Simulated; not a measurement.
# C3O: a trial structure relaxed, part 2 of 3

The task: take a trial cell of C3O to zero force and stress.

DFT PBE+D3(BJ), scalar-relativistic, plane waves, PAW. The steps go on from the part before.

## Step 4: Coarse relaxation

The input, input.yaml:

```yaml
crystal:
  lattice:
    - [4.74204916, 0.0, 0.0]
    - [0.0, 4.74204916, 0.0]
    - [0.0, 0.0, 4.74204916]
  atoms:
    - { symbol: C, position: [0.0, 0.5, 0.75] }
    - { symbol: C, position: [0.5, 0.25, 0.0] }
    - { symbol: C, position: [0.75, 0.0, 0.5] }
    - { symbol: C, position: [0.0, 0.5, 0.25] }
    - { symbol: C, position: [0.5, 0.75, 0.0] }
    - { symbol: C, position: [0.25, 0.0, 0.5] }
    - { symbol: O, position: [0.5, 0.5, 0.5] }
    - { symbol: O, position: [0.0, 0.0, 0.0] }
basis:
  ecutwfc: 420
kpoints:
  mp_grid: { grid: [4, 4, 4] }
hamiltonian:
  xc: pbe
  dispersion: d3bj
scf:
  occupations: { method: gaussian, width: 0.1 }
  lower_state_search: "off"
output:
  forces: true
  stress: true
  eigenvalues: true
relax:
  adjacent_minimum: "off"
  f_tol: 0.04
  max_steps: 70
  cell: { stress_tol: 0.4 }
```

On the command line:

```bash
dft run input.yaml --threads 1 --pin off --max-ram 2560MiB --backend cpu --events-out ev --progress --plain --runs-dir out
```

What it wrote:

```text
Warning: RAYON_NUM_THREADS=1 ignored (pool sized by the plan → 1); use --threads N
Engine: dft, aarch64-unknown-linux-gnu
Pseudopotentials: kind: paw
Pseudopotential: C, paw, valence charge 4, recommended cutoff 420 eV (normal), C.paw
Pseudopotential: O, paw, valence charge 6, recommended cutoff 420 eV (normal), O.paw
Functional definition: PBE
  parameter kappa = 0.804
  parameter beta = 0.06672455060314922
  exchange = pbe_x(kappa = kappa, mu = beta*pi^2/3)
  correlation = pbe_c(beta = beta)
Crystal: 8 atoms, lattice volume = 106.635 Å³
Basis set: ecut = 420 eV, 2103 PW (Γ), exchange–correlation on 64×64×64 points (8 copies of the dense FFT grid, shifted against one another)
Bands: 26, of which v1, the nominal top of the filled ones, is band 18 counted from 1 (17 counted from 0)
Symmetry: 48 space group operations
Space group: Pm-3n (ITA 223), of the structure as read, at distance tolerance 4.7e-5 Å
k-points: 10 of 64
Non-local potential: C, projectors of the file, l = 0: 2, l = 1: 2, l = 2: 1
Non-local potential: O, projectors of the file, l = 0: 2, l = 1: 2, l = 2: 1
PAW form: soft (Blöchl's): semilocal exchange-correlation on the pseudo side does not see the compensation charge
PAW one-centre angular grid: C, 110 points (default); XC on 64 Gauss nodes
PAW one-centre angular grid: O, 110 points (default); XC on 64 Gauss nodes
Initial density: superposition of atomic densities (neutral atoms: chi_scale 0, normalization atom), corrected by the library's trained network
Initial wavefunctions: pseudopotential atomic-orbital guess
Functional: x = pbe(κ = 0.804, μ = 0.2195149727645171), c = pbe(β = 0.06672455060314922)
SCF iter   1: F=—  HF=-2599.598850 eV  |F-HF|=—  |Δ(HF+E_count)|=         —  Δρ=3.53e-3  dr2=1.20e-2  ethr=1.77e-3  ⟨swp⟩=3.9  Hψ=863  notcnv=0
preconditioner: auto → Kerker (q_TF=auto, 2.277 Å⁻¹)  [metal: Δε(μ)=0.080 eV  Ē_g=6.851 eV  σ=0.100 eV  W_gap=0.42  n_scr=18 (ndim 8)  ℏωp=21.6 eV  f_vac=0.000  D(μ)=8.01/eV (n_scr^D=80)]
SCF iter   2: F=—  HF=-2599.592031 eV  |F-HF|=—  |Δ(HF+E_count)|=   6.82e-3  Δρ=1.40e-3  dr2=1.22e-3  ethr=3.33e-5  ⟨swp⟩=1.9  Hψ=373  notcnv=0
SCF iter   3: F=—  HF=-2599.592282 eV  |F-HF|=—  |Δ(HF+E_count)|=   2.51e-4  Δρ=4.53e-4  dr2=1.84e-4  ethr=3.39e-6  ⟨swp⟩=1.1  Hψ=253  notcnv=0
SCF iter   4: F=—  HF=-2599.592303 eV  |F-HF|=—  |Δ(HF+E_count)|=   2.17e-5  Δρ=7.13e-5  dr2=5.92e-6  ethr=5.11e-7  ⟨swp⟩=2.0  Hψ=400  notcnv=0
SCF iter   5: F=—  HF=-2599.592491 eV  |F-HF|=—  |Δ(HF+E_count)|=   1.88e-4  Δρ=9.29e-6  dr2=7.43e-8  ethr=2.78e-10  ⟨swp⟩=4.8  Hψ=1101  notcnv=0
SCF iter   6: F=-2599.592491 eV  HF=-2599.592491 eV  |F-HF|=4.12e-9  |Δ(HF+E_count)|=   7.99e-8  Δρ=2.93e-6  dr2=9.38e-9  ethr=2.06e-10  ⟨swp⟩=2.0  Hψ=789  notcnv=0
SCF 1 converged in 6 iterations: F = -2599.592491 eV  dr2 = 9.38e-9
relax step   1: F+E_penalty+E_count = -2599.59249135 eV  Δ(F+E_penalty+E_count) = +0.000e0 eV  max|allowed force component| = 2.906e-17 eV/Å  Δτ_max = 0.0000 Å  P = -28.649 GPa  Ω = 106.635 Å³  (6 SCF iters, dr2 threshold 1.00e-7 eV, accepted)
Crystal: 8 atoms, lattice volume = 91.787 Å³
Basis set: ecut = 420 eV, 1791 PW (Γ), exchange–correlation on 64×64×64 points (8 copies of the dense FFT grid, shifted against one another)
Initial density: handed on by an earlier stage of this run
Initial wavefunctions: those handed on with the density
iter 1 solved again at ethr=5.03e-4 eV; its pass at ethr=3.10e-3 eV (dr2=1.81e-1 eV) is discarded
SCF iter   1: F=—  HF=-2602.300972 eV  |F-HF|=—  |Δ(HF+E_count)|=         —  Δρ=1.11e-2  dr2=1.82e-1  ethr=5.03e-4  ⟨swp⟩=1.0  Hψ=1445  notcnv=0
preconditioner: auto → Resta (q_TF=auto, 2.334 Å⁻¹)  ε∞=11.0  [insulator: Δε(μ)=0.156 eV  Ē_g=7.362 eV  σ=0.100 eV  W_gap=0.73  n_scr=18 (ndim 8)  ℏωp=23.3 eV  f_vac=0.000  D(μ)=4.30/eV (n_scr^D=32)  ε∞_Penn≈11.0]
SCF iter   2: F=—  HF=-2602.287138 eV  |F-HF|=—  |Δ(HF+E_count)|=   1.38e-2  Δρ=5.42e-3  dr2=4.69e-2  ethr=5.03e-4  ⟨swp⟩=1.0  Hψ=260  notcnv=0
SCF iter   3: F=—  HF=-2602.281509 eV  |F-HF|=—  |Δ(HF+E_count)|=   5.63e-3  Δρ=4.75e-4  dr2=3.01e-4  ethr=1.30e-4  ⟨swp⟩=1.3  Hψ=266  notcnv=0
SCF iter   4: F=—  HF=-2602.281487 eV  |F-HF|=—  |Δ(HF+E_count)|=   2.18e-5  Δρ=1.29e-4  dr2=1.32e-5  ethr=8.37e-7  ⟨swp⟩=2.2  Hψ=425  notcnv=0
iter 5 did not close the SCF: its close was put off for the readings that it lacked (scf_convergence_deferred on its scf_iter line)
SCF iter   5: F=-2602.281490 eV  HF=-2602.281490 eV  |F-HF|=8.06e-8  |Δ(HF+E_count)|=   2.71e-6  Δρ=1.31e-5  dr2=1.17e-7  ethr=3.68e-8  ⟨swp⟩=2.2  Hψ=354  notcnv=0
SCF iter   6: F=-2602.281490 eV  HF=-2602.281490 eV  |F-HF|=4.75e-10  |Δ(HF+E_count)|=   9.87e-8  Δρ=1.84e-6  dr2=2.93e-9  ethr=3.25e-10  ⟨swp⟩=2.5  Hψ=909  notcnv=0
SCF 2 converged in 6 iterations: F = -2602.281490 eV  dr2 = 2.93e-9
relax step   2: F+E_penalty+E_count = -2602.28148988 eV  Δ(F+E_penalty+E_count) = -2.689e0 eV  max|allowed force component| = 2.021e-16 eV/Å  Δτ_max = 0.0000 Å  P = -27.637 GPa  Ω = 91.787 Å³  energy of the carried Pulay correction = +4.858e-2 eV  (6 SCF iters, dr2 threshold 8.00e-7 eV, accepted)
Crystal: 8 atoms, lattice volume = 78.386 Å³
Basis set: ecut = 420 eV, 1551 PW (Γ), exchange–correlation on 64×64×64 points (8 copies of the dense FFT grid, shifted against one another)
iter 1 solved again at ethr=6.75e-4 eV; its pass at ethr=3.10e-3 eV (dr2=2.43e-1 eV) is discarded
SCF iter   1: F=—  HF=-2604.496094 eV  |F-HF|=—  |Δ(HF+E_count)|=         —  Δρ=1.41e-2  dr2=2.45e-1  ethr=6.75e-4  ⟨swp⟩=1.0  Hψ=1446  notcnv=0
preconditioner: auto → Kerker (q_TF=auto, 2.396 Å⁻¹)  [metal: Δε(μ)=0.116 eV  Ē_g=8.019 eV  σ=0.100 eV  W_gap=0.48  n_scr=18 (ndim 8)  ℏωp=25.2 eV  f_vac=0.000  D(μ)=1.96/eV (n_scr^D=18)]
SCF iter   2: F=—  HF=-2604.474579 eV  |F-HF|=—  |Δ(HF+E_count)|=   2.15e-2  Δρ=7.39e-3  dr2=7.30e-2  ethr=6.75e-4  ⟨swp⟩=1.0  Hψ=260  notcnv=0
preconditioner: auto → Resta (q_TF=auto, 2.396 Å⁻¹)  ε∞=10.8  [insulator: Δε(μ)=0.155 eV  Ē_g=8.033 eV  σ=0.100 eV  W_gap=0.65  n_scr=18 (ndim 8)  ℏωp=25.2 eV  f_vac=0.000  D(μ)=1.82/eV (n_scr^D=6)  ε∞_Penn≈10.8]
SCF iter   3: F=—  HF=-2604.463366 eV  |F-HF|=—  |Δ(HF+E_count)|=   1.12e-2  Δρ=7.34e-4  dr2=6.05e-4  ethr=2.03e-4  ⟨swp⟩=1.3  Hψ=266  notcnv=0
SCF iter   4: F=—  HF=-2604.463236 eV  |F-HF|=—  |Δ(HF+E_count)|=   1.30e-4  Δρ=1.74e-4  dr2=1.59e-5  ethr=1.68e-6  ⟨swp⟩=2.0  Hψ=403  notcnv=0
iter 5 did not close the SCF: its close was put off for the readings that it lacked (scf_convergence_deferred on its scf_iter line)
SCF iter   5: F=-2604.463241 eV  HF=-2604.463241 eV  |F-HF|=7.50e-8  |Δ(HF+E_count)|=   4.41e-6  Δρ=2.16e-5  dr2=2.39e-7  ethr=4.43e-8  ⟨swp⟩=2.0  Hψ=420  notcnv=0
SCF iter   6: F=-2604.463241 eV  HF=-2604.463241 eV  |F-HF|=5.68e-10  |Δ(HF+E_count)|=   1.34e-7  Δρ=2.57e-6  dr2=4.21e-9  ethr=6.64e-10  ⟨swp⟩=2.7  Hψ=838  notcnv=0
SCF 3 converged in 6 iterations: F = -2604.463241 eV  dr2 = 4.21e-9
relax step   3: F+E_penalty+E_count = -2604.46324083 eV  Δ(F+E_penalty+E_count) = -2.182e0 eV  max|allowed force component| = 9.425e-17 eV/Å  Δτ_max = 0.0000 Å  P = -22.627 GPa  Ω = 78.386 Å³  energy of the carried Pulay correction = +9.916e-2 eV  (6 SCF iters, dr2 threshold 8.00e-7 eV, accepted)
[... 13 lines left out ...]
relax step   4: F+E_penalty+E_count = -2605.53514980 eV  Δ(F+E_penalty+E_count) = -1.072e0 eV  max|allowed force component| = 8.587e-17 eV/Å  Δτ_max = 0.0000 Å  P = +5.408 GPa  Ω = 66.067 Å³  energy of the carried Pulay correction = +1.526e-1 eV  (6 SCF iters, dr2 threshold 8.00e-7 eV, accepted)
[... 13 lines left out ...]
relax step   5: F+E_penalty+E_count = -2605.54405341 eV  Δ(F+E_penalty+E_count) = -8.904e-3 eV  max|allowed force component| = 1.295e-16 eV/Å  Δτ_max = 0.0000 Å  P = -3.193 GPa  Ω = 68.131 Å³  energy of the carried Pulay correction = +1.431e-1 eV  (6 SCF iters, dr2 threshold 8.00e-7 eV, accepted)
[... 13 lines left out ...]
relax step   6: F+E_penalty+E_count = -2605.55433173 eV  Δ(F+E_penalty+E_count) = -1.028e-2 eV  max|allowed force component| = 9.078e-17 eV/Å  Δτ_max = 0.0000 Å  P = +0.688 GPa  Ω = 67.296 Å³  energy of the carried Pulay correction = +1.469e-1 eV  (6 SCF iters, dr2 threshold 8.00e-7 eV, accepted)
[... 14 lines left out ...]
relax step   7: F+E_penalty+E_count = -2605.55398387 eV  Δ(F+E_penalty+E_count) = +3.479e-4 eV  max|allowed force component| = 1.304e-16 eV/Å  Δτ_max = 0.0000 Å  P = +0.015 GPa  Ω = 67.442 Å³  energy of the carried Pulay correction = +1.462e-1 eV  (6 SCF iters, dr2 threshold 8.00e-7 eV, accepted)
[... 13 lines left out ...]
relax step   8: F+E_penalty+E_count = -2605.53147474 eV  Δ(F+E_penalty+E_count) = +2.251e-2 eV  max|allowed force component| = 1.145e-16 eV/Å  Δτ_max = 0.0000 Å  P = -0.653 GPa  Ω = 67.442 Å³  stress off target by 6.53e-1 GPa  SCF on the basis re-selected at this cell (its energy is not comparable with the rows above)  (6 SCF iters)
[... 15 lines left out ...]
relax step   9: F+E_penalty+E_count = -2605.53239384 eV  Δ(F+E_penalty+E_count) = -9.191e-4 eV  max|allowed force component| = 1.466e-16 eV/Å  Δτ_max = 0.0000 Å  P = +0.013 GPa  Ω = 67.300 Å³  energy of the carried Pulay correction = +6.351e-4 eV  (6 SCF iters, dr2 threshold 8.00e-7 eV, accepted)
iter 1 solved again at ethr=1.38e-8 eV; its pass at ethr=3.10e-3 eV (dr2=4.96e-6 eV) is discarded
SCF iter   1: F=—  HF=-2605.531603 eV  |F-HF|=—  |Δ(HF+E_count)|=         —  Δρ=2.32e-5  dr2=5.23e-8  ethr=1.38e-8  ⟨swp⟩=3.0  Hψ=1665  notcnv=0
preconditioner: auto → Resta (q_TF=auto, 2.458 Å⁻¹)  ε∞=10.5  [insulator: Δε(μ)=0.221 eV  Ē_g=8.808 eV  σ=0.100 eV  W_gap=0.73  n_scr=18 (ndim 8)  ℏωp=27.2 eV  f_vac=0.000  D(μ)=1.57/eV (n_scr^D=6)  ε∞_Penn≈10.5]
SCF iter   2: F=—  HF=-2605.531521 eV  |F-HF|=—  |Δ(HF+E_count)|=   8.23e-5  Δρ=1.20e-5  dr2=1.44e-8  ethr=1.45e-10  ⟨swp⟩=2.0  Hψ=441  notcnv=0
iter 3 did not close the SCF: its close was put off for the readings that it lacked (scf_convergence_deferred on its scf_iter line)
SCF iter   3: F=-2605.531521 eV  HF=-2605.531521 eV  |F-HF|=1.46e-11  |Δ(HF+E_count)|=   2.68e-8  Δρ=1.02e-6  dr2=3.04e-10  ethr=4.01e-11  ⟨swp⟩=2.0  Hψ=434  notcnv=0
iter 4 did not close the SCF: its close was put off for the readings that it lacked (scf_convergence_deferred on its scf_iter line)
SCF iter   4: F=-2605.531521 eV  HF=-2605.531521 eV  |F-HF|=1.00e-11  |Δ(HF+E_count)|=  1.65e-10  Δρ=1.96e-7  dr2=1.53e-11  ethr=1.00e-12  ⟨swp⟩=2.6  Hψ=441  notcnv=0
iter 5 did not close the SCF: its close was put off for the readings that it lacked (scf_convergence_deferred on its scf_iter line)
SCF iter   5: F=-2605.531521 eV  HF=-2605.531521 eV  |F-HF|=0.00e0  |Δ(HF+E_count)|=  9.09e-13  Δρ=3.26e-8  dr2=5.18e-13  ethr=1.00e-12  ⟨swp⟩=1.0  Hψ=260  notcnv=0
iter 6 did not close the SCF: its close was put off for the readings that it lacked (scf_convergence_deferred on its scf_iter line)
SCF iter   6: F=-2605.531521 eV  HF=-2605.531521 eV  |F-HF|=0.00e0  |Δ(HF+E_count)|=    0.00e0  Δρ=4.23e-9  dr2=3.82e-15  ethr=1.00e-12  ⟨swp⟩=1.0  Hψ=260  notcnv=0
SCF iter   7: F=-2605.531521 eV  HF=-2605.531521 eV  |F-HF|=0.00e0  |Δ(HF+E_count)|=  4.55e-13  Δρ=4.72e-10  dr2=6.30e-17  ethr=1.00e-12  ⟨swp⟩=1.0  Hψ=560  notcnv=0
WARN: dispersion: an atom stands within reach of a switch of its C6 between two reference coordination numbers of its element: through that C6 alone, e_disp changes by 0.025 eV or more while the distances to its neighbours run over a stretch of 0.05 Å that contains this geometry (sites counted from 0 in the run's list of atoms or, in a supercell that it derives, in that cell's: here a list of 8) — site 0 (C): coordination number 1.397 (about 1.08 to 1.72 with every neighbour 0.05 Å farther or nearer), switch near 1.493 between the references 0.987 (weight 0.68) and 1.998 (weight 0.31), e_disp changing by some 0.05 eV; site 1 (C): coordination number 1.397 (about 1.08 to 1.72 with every neighbour 0.05 Å farther or nearer), switch near 1.493 between the references 0.987 (weight 0.68) and 1.998 (weight 0.31), e_disp changing by some 0.05 eV; site 2 (C): coordination number 1.397 (about 1.08 to 1.72 with every neighbour 0.05 Å farther or nearer), switch near 1.493 between the references 0.987 (weight 0.68) and 1.998 (weight 0.31), e_disp changing by some 0.05 eV; site 3 (C): coordination number 1.397 (about 1.08 to 1.72 with every neighbour 0.05 Å farther or nearer), switch near 1.493 between the references 0.987 (weight 0.68) and 1.998 (weight 0.31), e_disp changing by some 0.05 eV; and 2 more; some 0.28 eV in sum. This is how the published method behaves, and the energy and the forces stay consistent. Where you compare this geometry's total energy with another's, compare their components.e_disp too, and, where the geometries are yours to choose, keep both on one side of the switch, which a site's coordination number tells: a relaxation that ends in reach of it can search the other side under relax.adjacent_minimum: search, except where no move that the cell, the constraints and the symmetry allow carries the atom there
SCF 10 converged in 7 iterations: F = -2605.531521 eV  dr2 = 6.30e-17
relax step  10: F+E_penalty+E_count = -2605.53152097 eV  Δ(F+E_penalty+E_count) = +8.729e-4 eV  max|allowed force component| = 1.501e-16 eV/Å  Δτ_max = 0.0000 Å  P = -0.001 GPa  Ω = 67.300 Å³  stress off target by 9.01e-4 GPa  SCF on the basis re-selected at this cell (its energy is not comparable with the rows above)  (7 SCF iters)
basis re-selected at this cell: Δ(F+E_penalty+E_count) = +8.729e-4 eV, ΔP = -0.013 GPa vs the last step (what re-selecting the basis moved, of the pressure what is left beyond the Pulay correction that the steps carried, after the strain that the cell walked since its last selection, with what the two solves' SCF thresholds leave and, on support functions, any second-order correction that the steps lacked; it is no measure of the basis error at this ecutwfc). This SCF's stress stands 9.01e-4 GPa from its target on what of the cell is left free (relax.cell.stress_tol is 4.00e-1 GPa) and its largest allowed force component is 1.50e-16 eV/Å (relax.f_tol is 4.00e-2 eV/Å): within both
dispersion: the relaxed geometry stands within reach of a switch of an atom's C6, across which e_disp changes (each atom's share, over what another start of this relaxation can change, counted as every distance, since the cell relaxes too: site 0 (C), some 0.03 eV, crossed with nearer neighbours; site 1 (C), some 0.03 eV, crossed with nearer neighbours; site 2 (C), some 0.03 eV, crossed with nearer neighbours; site 3 (C), some 0.03 eV, crossed with nearer neighbours; and 2 more; some 0.16 eV in sum): a start on the other side of the switch can end at another minimum, lower or higher, and the walk did not compare the two: the deck asks for no search across the switch (relax.adjacent_minimum is not search) (hamiltonian.dispersion, Limitations)
SCF converged after 7 iterations
Free energy (F): -2605.531521 eV
Harris-Foulkes:  -2605.531521 eV  (|F-HF|=0.00e0)
Internal energy: -2605.523650 eV  (E = F + TS)
E sigma→0 (E₀):  -2605.527586 eV
Entropy (-TS):   -0.007871 eV (-0.984 meV/atom)
Fermi energy:    7.434206 eV
--- Per-component energies (eV) ---
  E_band       = 17.177110
  E_kinetic    = 778.088144
  E_local      = -897.663769  (includes V_loc(G=0)·N_el)
  E_nonlocal   = 271.847982
  E_hartree    = 234.942492
  E_xc         = -414.141627
  E_vxc        = -516.591444  (∫ρ·V_xc dr)
  E_paw        = -893.115315  (= ΣΔE_a)
  E_vpaw       = -88.393281  (= ΣTr[D̂ρ^β])
  E_aug_tail   = 0.004495  (compensation charges beyond the density's cutoff)
  E_ewald      = -1683.734210
  E_disp       = -1.751842  (pairwise vdW)
  E_smearing   = -0.007871  (= −TS)
  E_closure    = -0.000000  (closes the sum)
  Σ components = -2605.531521   (vs F -2605.531521, Δ=0.00e0)
--- Forces (eV/Å), atoms counted from 1 ---
  atom   1  C      0.00000000    -0.00000000     0.00000000
  atom   2  C      0.00000000    -0.00000000    -0.00000000
  atom   3  C     -0.00000000     0.00000000    -0.00000000
  atom   4  C     -0.00000000     0.00000000    -0.00000000
  atom   5  C      0.00000000     0.00000000     0.00000000
  atom   6  C      0.00000000    -0.00000000     0.00000000
  atom   7  O     -0.00000000    -0.00000000     0.00000000
  atom   8  O     -0.00000000    -0.00000000    -0.00000000
  max |Σ_I F_I| component: 4.86e-17 eV/Å
--- Stress (GPa, compression-positive) ---
       -0.000901      -0.000000      -0.000000
       -0.000000      -0.000901      -0.000000
       -0.000000      -0.000000      -0.000901
  P = ⅓ Tr σ = -0.0009 GPa (-0.009 kbar)
--- Band table (eV; the first three rows and the last of 10) ---
  k-point 0: bands = ["-12.0517", "-10.4860", "-4.6270", "-2.7809", "-2.7809", "-1.0563", "-1.0563", "-1.0563", "3.1463", "3.1463", "3.5646", "3.5646", "3.5646", "4.2932", "4.2932", "4.2932", "5.1444", "7.3903", "7.3903", "7.3903", "8.0442", "8.0442", "8.0442", "10.4083", "10.4083", "10.4083"]
  k-point 1: bands = ["-11.7836", "-10.6329", "-4.8396", "-4.2767", "-2.3785", "-0.6402", "-0.6402", "0.3662", "2.1985", "2.3530", "2.5012", "2.5012", "4.0263", "4.2250", "4.2250", "5.3389", "7.1291", "7.1332", "7.1332", "7.7395", "8.5068", "9.0563", "9.0563", "9.7823", "9.8369", "10.6387"]
  k-point 2: bands = ["-11.1517", "-11.1517", "-5.0354", "-5.0354", "-1.1993", "-1.1993", "0.2925", "0.2925", "0.9872", "0.9872", "2.6729", "2.6729", "4.5155", "4.5155", "5.5426", "5.5426", "6.5215", "6.5215", "8.1248", "8.1248", "8.6847", "8.6847", "10.3723", "10.3723", "10.5056", "10.5056"]
  k-point 9: bands = ["-10.7222", "-10.7222", "-3.7635", "-3.7635", "-3.7635", "-3.7635", "-3.7635", "-3.7635", "5.1717", "5.1717", "5.7889", "5.7889", "5.7889", "5.7889", "5.7889", "5.7889", "9.0013", "9.0013", "9.0013", "9.0013", "9.0013", "9.0013", "9.7630", "9.7630", "9.7630", "9.7630"]
--- Relaxed structure (8 steps of the walk, 8 accepted, 2 SCFs on fresh bases) ---
  F+E_penalty+E_count = -2605.53152097 eV   max|allowed force component| = 1.501e-16 eV/Å   (the final SCF, on the basis selected at the relaxed cell)
  cell:  # Å, volume = 67.3000 Å³
    - [4.067601928583434, -1.6370404527291505e-33, 1.3481509610710651e-33]
    - [-2.2790171008582285e-33, 4.067601928583434, -2.5679065925163143e-34]
    - [1.3481509610710651e-33, -2.5679065925163143e-34, 4.067601928583434]
  atoms:
    - { symbol: C, position: [7.334823618304912e-35, 0.5, 0.75] }
    - { symbol: C, position: [0.5, 0.25, -2.459043246223348e-35] }
    - { symbol: C, position: [0.75, -5.881852139729541e-35, 0.5] }
    - { symbol: C, position: [5.134905359317998e-35, 0.5, 0.25] }
    - { symbol: C, position: [0.5, 0.75, 1.6869565495596734e-35] }
    - { symbol: C, position: [0.25, -6.474137824841406e-35, 0.5] }
    - { symbol: O, position: [0.5, 0.5, 0.5] }
    - { symbol: O, position: [3.1042115817916216e-35, -3.512709399282103e-35, 3.3316069787542095e-36] }
```

Run time: 13 s. Hardware: 1 thread of Arm Neoverse V2, shared host; peak memory 0.34 GiB.

Relaxation path:

| step | energy from step 1 (eV/cell) | largest force component (eV/Å) | pressure (GPa) | volume (Å³) |
| --- | --- | --- | --- | --- |
| 1 | 0.0000 | 0.0000 | -28.65 | 106.63 |
| 2 | -2.6890 | 0.0000 | -27.64 | 91.79 |
| 3 | -4.8708 | 0.0000 | -22.63 | 78.39 |
| 4 | -5.9427 | 0.0000 | 5.41 | 66.07 |
| 5 | -5.9516 | 0.0000 | -3.19 | 68.13 |
| 6 | -5.9618 | 0.0000 | 0.69 | 67.30 |
| 7 | -5.9615 | 0.0000 | 0.02 | 67.44 |
| 8 | -5.9390 | 0.0000 | -0.65 | 67.44 |
| 9 | -5.9399 | 0.0000 | 0.01 | 67.30 |
| 10 | -5.9390 | 0.0000 | 0.00 | 67.30 |

Step 1 is the start. Steps 8, 10 each repeat the geometry before them on a plane-wave basis chosen anew, so the energy can jump there without any move.

|  | before | after | change |
| --- | --- | --- | --- |
| a (Å) | 4.742 | 4.068 | -14.2 % |
| b (Å) | 4.742 | 4.068 | -14.2 % |
| c (Å) | 4.742 | 4.068 | -14.2 % |
| volume (Å³/atom) | 13.33 | 8.41 | -36.9 % |
| shortest distance (Å) | 2.371 | 2.034 | -14.2 % |
| space group (0.01 Å) | Pm-3n | Pm-3n | same |

The run keeps the 48 symmetry operations of the start, so it could not have lowered the symmetry.

[end of part 2 of 3]
